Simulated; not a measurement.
# C2F2N2Si: a spread of methods and bases, part 2 of 2

Gaussian basis; the settings change from run to run. Earlier steps stand in the parts before.

## 7. BLYP/STO-3G

Set apart from the defaults: coordinates scaled by 1.25, D3(BJ) dispersion, high accuracy.

in.yaml

```yaml
crystal:
  periodic: [false, false, false]
  atoms:
    - {symbol: N, position_ang: [0.698318, -2.646544, 1.983938]}
    - {symbol: C, position_ang: [0.342944, -1.693540, 0.967139]}
    - {symbol: Si, position_ang: [-0.212008, -0.157799, -0.621362]}
    - {symbol: F, position_ang: [-2.092691, -0.384316, -1.103872]}
    - {symbol: F, position_ang: [0.924171, -0.419023, -2.190424]}
    - {symbol: C, position_ang: [0.104541, 1.947846, 0.188511]}
    - {symbol: N, position_ang: [0.311351, 3.268500, 0.719071]}
basis:
  gaussian: {orbitals: STO-3G}
hamiltonian: {xc: {name: BLYP}, dispersion: d3bj}
accuracy: high
```

On the command line:

```bash
$ dft run in.yaml --threads 4 --pin off --events-out ev --progress --plain --max-ram 10444MiB
```

Standard output:

```text
Functional definition: BLYP
  name "BLYP"
  cite "Becke, Phys. Rev. A 38, 3098 (1988) doi:10.1103/PhysRevA.38.3098"
  cite "Lee, Yang & Parr, Phys. Rev. B 37, 785 (1988) doi:10.1103/PhysRevB.37.785"
  parameter beta = 0.0042
  parameter a = 0.04918
  parameter b = 0.132
  parameter c = 0.2533
  parameter d = 0.349
  exchange = b88_x(beta = beta)
  correlation = lyp_c(a = a, b = b, c = c, d = d)
745 factors; integrals over basis functions are off by at most 3.1e-8 eV
mean field evaluation 1: about -18105.9502 eV, gradient 6.5e1 eV
mean field evaluation 2: about -17819.4087 eV, gradient 2.5e2 eV
mean field evaluation 4: about -18117.0438 eV, gradient 2.1e1 eV
mean field evaluation 8: about -18118.9102 eV, gradient 2.6e0 eV
mean field evaluation 16: about -18118.6956 eV, gradient 4.3e-3 eV
mean field -18118.69558150 eV, -665.8497813272 hartree, gradient 1.2e-8 eV, S^2 0.000000; 0 other end points of the search recorded, 0 dependent functions left out
reference -18118.69562456 eV, -665.8497829097 hartree; 29, 29 occupied and 10, 10 virtual orbitals, 745 factors
Total energy: -18119.01224414 eV, -665.8614184645 hartree
```

Wall time 2 s (4 threads of Intel Xeon at 2.50GHz, shared host).

## 8. r2SCAN/def2-TZVPP

Set apart from the defaults: atoms shaken by 0.03 Å, D4 dispersion.

in.yaml

```yaml
crystal:
  periodic: [false, false, false]
  atoms:
    - {symbol: N, position_ang: [0.590677, -2.105011, 1.600309]}
    - {symbol: C, position_ang: [0.306120, -1.314569, 0.764253]}
    - {symbol: Si, position_ang: [-0.139669, -0.155938, -0.538093]}
    - {symbol: F, position_ang: [-1.635298, -0.326613, -0.918635]}
    - {symbol: F, position_ang: [0.757964, -0.336435, -1.742893]}
    - {symbol: C, position_ang: [0.120590, 1.510645, 0.150013]}
    - {symbol: N, position_ang: [0.248618, 2.598944, 0.561945]}
basis:
  gaussian: {orbitals: def2-TZVPP}
hamiltonian: {xc: {name: r2SCAN}, dispersion: d4}
```

The command is unchanged.

Standard output:

```text
Functional definition: r2SCAN
  name "r2SCAN"
  cite "Furness, Kaplan, Ning, Perdew & Sun, J. Phys. Chem. Lett. 11, 8208 (2020) doi:10.1021/acs.jpclett.0c02405"
  cite "Furness, Kaplan, Ning, Perdew & Sun, J. Phys. Chem. Lett. 11, 9248 (2020) doi:10.1021/acs.jpclett.0c03077"
  parent r2scan
  parameter k0 = 0.174
  parameter k1 = 0.065
  parameter a1 = 4.9479
  exchange = r2scan_x(k0 = k0, k1 = k1, a1 = a1)
  correlation = r2scan_c
1270 factors; their error is unknown
mean field evaluation 1: about -18358.1678 eV, gradient 7.0e1 eV
mean field evaluation 2: about -18328.9150 eV, gradient 1.3e2 eV
mean field evaluation 4: about -18366.7258 eV, gradient 8.3e0 eV
mean field evaluation 8: about -18366.8338 eV, gradient 1.3e-1 eV
mean field evaluation 16: about -18366.8205 eV, gradient 1.0e-3 eV
mean field -18366.82048458 eV, -674.9682033304 hartree, gradient 6.1e-5 eV, S^2 0.000000; 0 other end points of the search recorded, 0 dependent functions left out
reference -18366.82049419 eV, -674.9682036834 hartree; 29, 29 occupied and 199, 199 virtual orbitals, 1270 factors
Total energy: -18366.86672836 eV, -674.9699027577 hartree
```

Run time: 6 s. Hardware: 4 threads of Intel Xeon at 2.50GHz, shared host.

## 9. PBE0/6-31++G**

Options: high accuracy.

in.yaml

```yaml
crystal:
  periodic: [false, false, false]
  atoms:
    - {symbol: N, position_ang: [0.558654, -2.117235, 1.587150]}
    - {symbol: C, position_ang: [0.274355, -1.354832, 0.773711]}
    - {symbol: Si, position_ang: [-0.169606, -0.126239, -0.497089]}
    - {symbol: F, position_ang: [-1.674153, -0.307453, -0.883098]}
    - {symbol: F, position_ang: [0.739337, -0.335218, -1.752339]}
    - {symbol: C, position_ang: [0.083633, 1.558277, 0.150809]}
    - {symbol: N, position_ang: [0.249081, 2.614800, 0.575256]}
basis:
  gaussian: {orbitals: "6-31++G**"}
hamiltonian: {xc: {name: PBE0}}
accuracy: high
output: {forces: true}
```

The command is unchanged.

Standard output:

```text
Functional definition: PBE0
  name "PBE0"
  cite "Adamo & Barone, J. Chem. Phys. 110, 6158 (1999) doi:10.1063/1.478522"
  cite "Perdew, Burke & Ernzerhof, Phys. Rev. Lett. 77, 3865 (1996) doi:10.1103/PhysRevLett.77.3865"
  parent pbe
  parameter a = 0.25
  parameter kappa = 0.804
  parameter beta = 0.06672455060314922
  exchange = (1 - a)*pbe_x(kappa = kappa, mu = beta*pi^2/3) + a*exact_x
  correlation = pbe_c(beta = beta)
2682 factors; integrals over basis functions are off by at most 3.6e-9 eV
mean field evaluation 1: about -18345.0037 eV, gradient 6.4e1 eV
mean field evaluation 2: about -18329.8524 eV, gradient 1.1e2 eV
mean field evaluation 4: about -18352.9131 eV, gradient 5.2e0 eV
mean field evaluation 8: about -18353.0931 eV, gradient 6.9e-1 eV
mean field evaluation 16: about -18353.0942 eV, gradient 7.7e-5 eV
mean field -18353.09415272 eV, -674.4637699383 hartree, gradient 9.1e-8 eV, S^2 0.000000; 0 other end points of the search recorded, 0 dependent functions left out
the calculation of the forces begins
reference -18353.09415786 eV, -674.4637701274 hartree; 29, 29 occupied and 108, 108 virtual orbitals, 2682 factors
Total energy: -18353.09415786 eV, -674.4637701274 hartree
Atom 0 at     0.558654    -2.117235     1.587150 Å, force     0.320573    -0.859907     0.916576 eV/Å
Atom 1 at     0.274355    -1.354832     0.773711 Å, force    -0.287682     0.750564    -0.818735 eV/Å
Atom 2 at    -0.169606    -0.126239    -0.497089 Å, force     0.306623     0.198956     0.839553 eV/Å
Atom 3 at    -1.674153    -0.307453    -0.883098 Å, force    -0.902836    -0.107554    -0.228421 eV/Å
Atom 4 at     0.739337    -0.335218    -1.752339 Å, force     0.547111    -0.124730    -0.752361 eV/Å
Atom 5 at     0.083633     1.558277     0.150809 Å, force    -0.170132    -1.048491    -0.434567 eV/Å
Atom 6 at     0.249081     2.614800     0.575256 Å, force     0.186342     1.191162     0.477955 eV/Å
Dipole moment:    -0.115332    -0.075105    -0.316603 e Å
```

Wall time 16 s (4 threads of Intel Xeon at 2.50GHz, shared host); peak memory 0.64 GiB.

Largest force 1.297 eV/Å, dipole 1.66 D.

## 10. B97M-V/def2-mTZVPP

Changes to in.yaml since step 9:

```diff
@@ -11,5 +11,4 @@
 basis:
-  gaussian: {orbitals: "6-31++G**"}
-hamiltonian: {xc: {name: PBE0}}
-accuracy: high
+  gaussian: {orbitals: def2-mTZVPP}
+hamiltonian: {xc: {name: B97M-V}}
 output: {forces: true}
```

The command is unchanged.

Standard output:

```text
Functional definition: B97M-V
  name "B97M-V"
  cite "Mardirossian & Head-Gordon, J. Chem. Phys. 142, 074111 (2015) doi:10.1063/1.4907719"
  cite "Becke, J. Chem. Phys. 107, 8554 (1997) doi:10.1063/1.475007"
  cite "Vydrov & Van Voorhis, J. Chem. Phys. 133, 244103 (2010) doi:10.1063/1.3521275"
  # Of w^i u^j: cxij and so on, Table III.
  parameter cx00 = 1.000
  parameter cx01 = 1.308
  parameter cx02 = 1.901
  parameter cx10 = 0.416
  parameter cx11 = 3.070
  parameter css00 = 1.000
  parameter css02 = -1.855
  parameter css10 = -5.668
  parameter css32 = -20.497
  parameter css42 = -20.364
  parameter cos00 = 1.000
  parameter cos01 = 1.573
  parameter cos03 = -6.298
  parameter cos10 = 2.535
  parameter cos32 = -6.427
  parameter b = 6.0
  parameter c = 0.01
  gx(w, u) = cx00 + cx01*u + cx02*u^2 + (cx10 + cx11*u)*w
  gss(w, u) = css00 + css02*u^2 + css10*w + (css32*w^3 + css42*w^4)*u^2
  gos(w, u) = cos00 + cos01*u + cos03*u^3 + cos10*w + cos32*w^3*u^2
  exchange = spin_sum(e_x_unif_s*gx(b97_w, b97_u_x))
  correlation = spin_sum(e_c_pw_mod_same_spin*gss(b97_w, b97_u_same))
      + integral(e_c_pw_mod_opposite_spin*gos(b97_w_opposite, b97_u_opposite)) + vv10(b, c)
1224 factors; their error is unknown
mean field evaluation 1: about -18358.3279 eV, gradient 7.1e1 eV
mean field evaluation 2: about -18327.6421 eV, gradient 1.4e2 eV
mean field evaluation 4: about -18367.5712 eV, gradient 7.6e0 eV
mean field evaluation 8: about -18367.6715 eV, gradient 1.5e-1 eV
mean field evaluation 16: about -18367.6488 eV, gradient 4.3e-4 eV
mean field -18367.64881997 eV, -674.9986440945 hartree, gradient 3.5e-5 eV, S^2 0.000000; 0 other end points of the search recorded, 0 dependent functions left out
the calculation of the forces begins
reference -18367.64887175 eV, -674.9986459971 hartree; 29, 29 occupied and 132, 132 virtual orbitals, 1224 factors
Total energy: -18367.64887175 eV, -674.9986459971 hartree
Atom 0 at     0.558654    -2.117235     1.587150 Å, force     0.068132    -0.183657     0.194334 eV/Å
Atom 1 at     0.274355    -1.354832     0.773711 Å, force    -0.078375     0.193888    -0.220009 eV/Å
Atom 2 at    -0.169606    -0.126239    -0.497089 Å, force     0.042715     0.026009     0.112141 eV/Å
Atom 3 at    -1.674153    -0.307453    -0.883098 Å, force    -0.036401    -0.006998    -0.023848 eV/Å
Atom 4 at     0.739337    -0.335218    -1.752339 Å, force     0.012310    -0.008047    -0.043107 eV/Å
Atom 5 at     0.083633     1.558277     0.150809 Å, force    -0.047762    -0.274909    -0.120333 eV/Å
Atom 6 at     0.249081     2.614800     0.575256 Å, force     0.039381     0.253714     0.100821 eV/Å
Dipole moment:    -0.119131    -0.077608    -0.327115 e Å
```

Wall time 11 s (4 threads of Intel Xeon at 2.50GHz, shared host).

Largest force 0.304 eV/Å, dipole 1.71 D.

## 11. The runs in one table

```tsv
level	charge	multiplicity	geometry	functions	energy (eV)	time
B3LYP5/pcseg-2	0	1	shaken	214	-18316.234	11 s
PBE-QIDH/def2-TZVP	1	2	relaxed	223	-18340.479	2.1 min
RPBE/def2-TZVPD	0	1	relaxed	271	-18372.307	3.5 s
B3LYP/cc-pCVTZ	0	1	relaxed	317	-18373.025	4.7 s
CAM-B3LYP/def2-SVPD	0	1	relaxed	150	-18354.252	6 s
BLYP/STO-3G	0	1	scaled	39	-18119.012	2 s
r2SCAN/def2-TZVPP	0	1	shaken	228	-18366.867	6 s
PBE0/6-31++G**	0	1	relaxed	137	-18353.094	16 s
B97M-V/def2-mTZVPP	0	1	relaxed	161	-18367.649	11 s
```

## 12. Results

This closing draws on all 2 parts.

| quantity | value |
| --- | --- |
| runs | 9 |
| quickest | BLYP/STO-3G, 2 s |
| slowest | PBE-QIDH/def2-TZVP, 2.1 min |
| spread of total energies, same state and geometry | 19.9 eV |
| dipole, same state and geometry | 1.66 to 1.78 D |

**Reading.** Run time spans a factor of 63, from BLYP/STO-3G to PBE-QIDH/def2-TZVP. The jobs differ in tasks and options as well as level. At the PBE0-D4/def2-TZVP geometry and in the same state, runs without warnings or point charges leave forces up to 1.96 eV/Å (RPBE/def2-TZVPD). At that geometry and state the dipole changes by 8 % between the lowest and highest value.
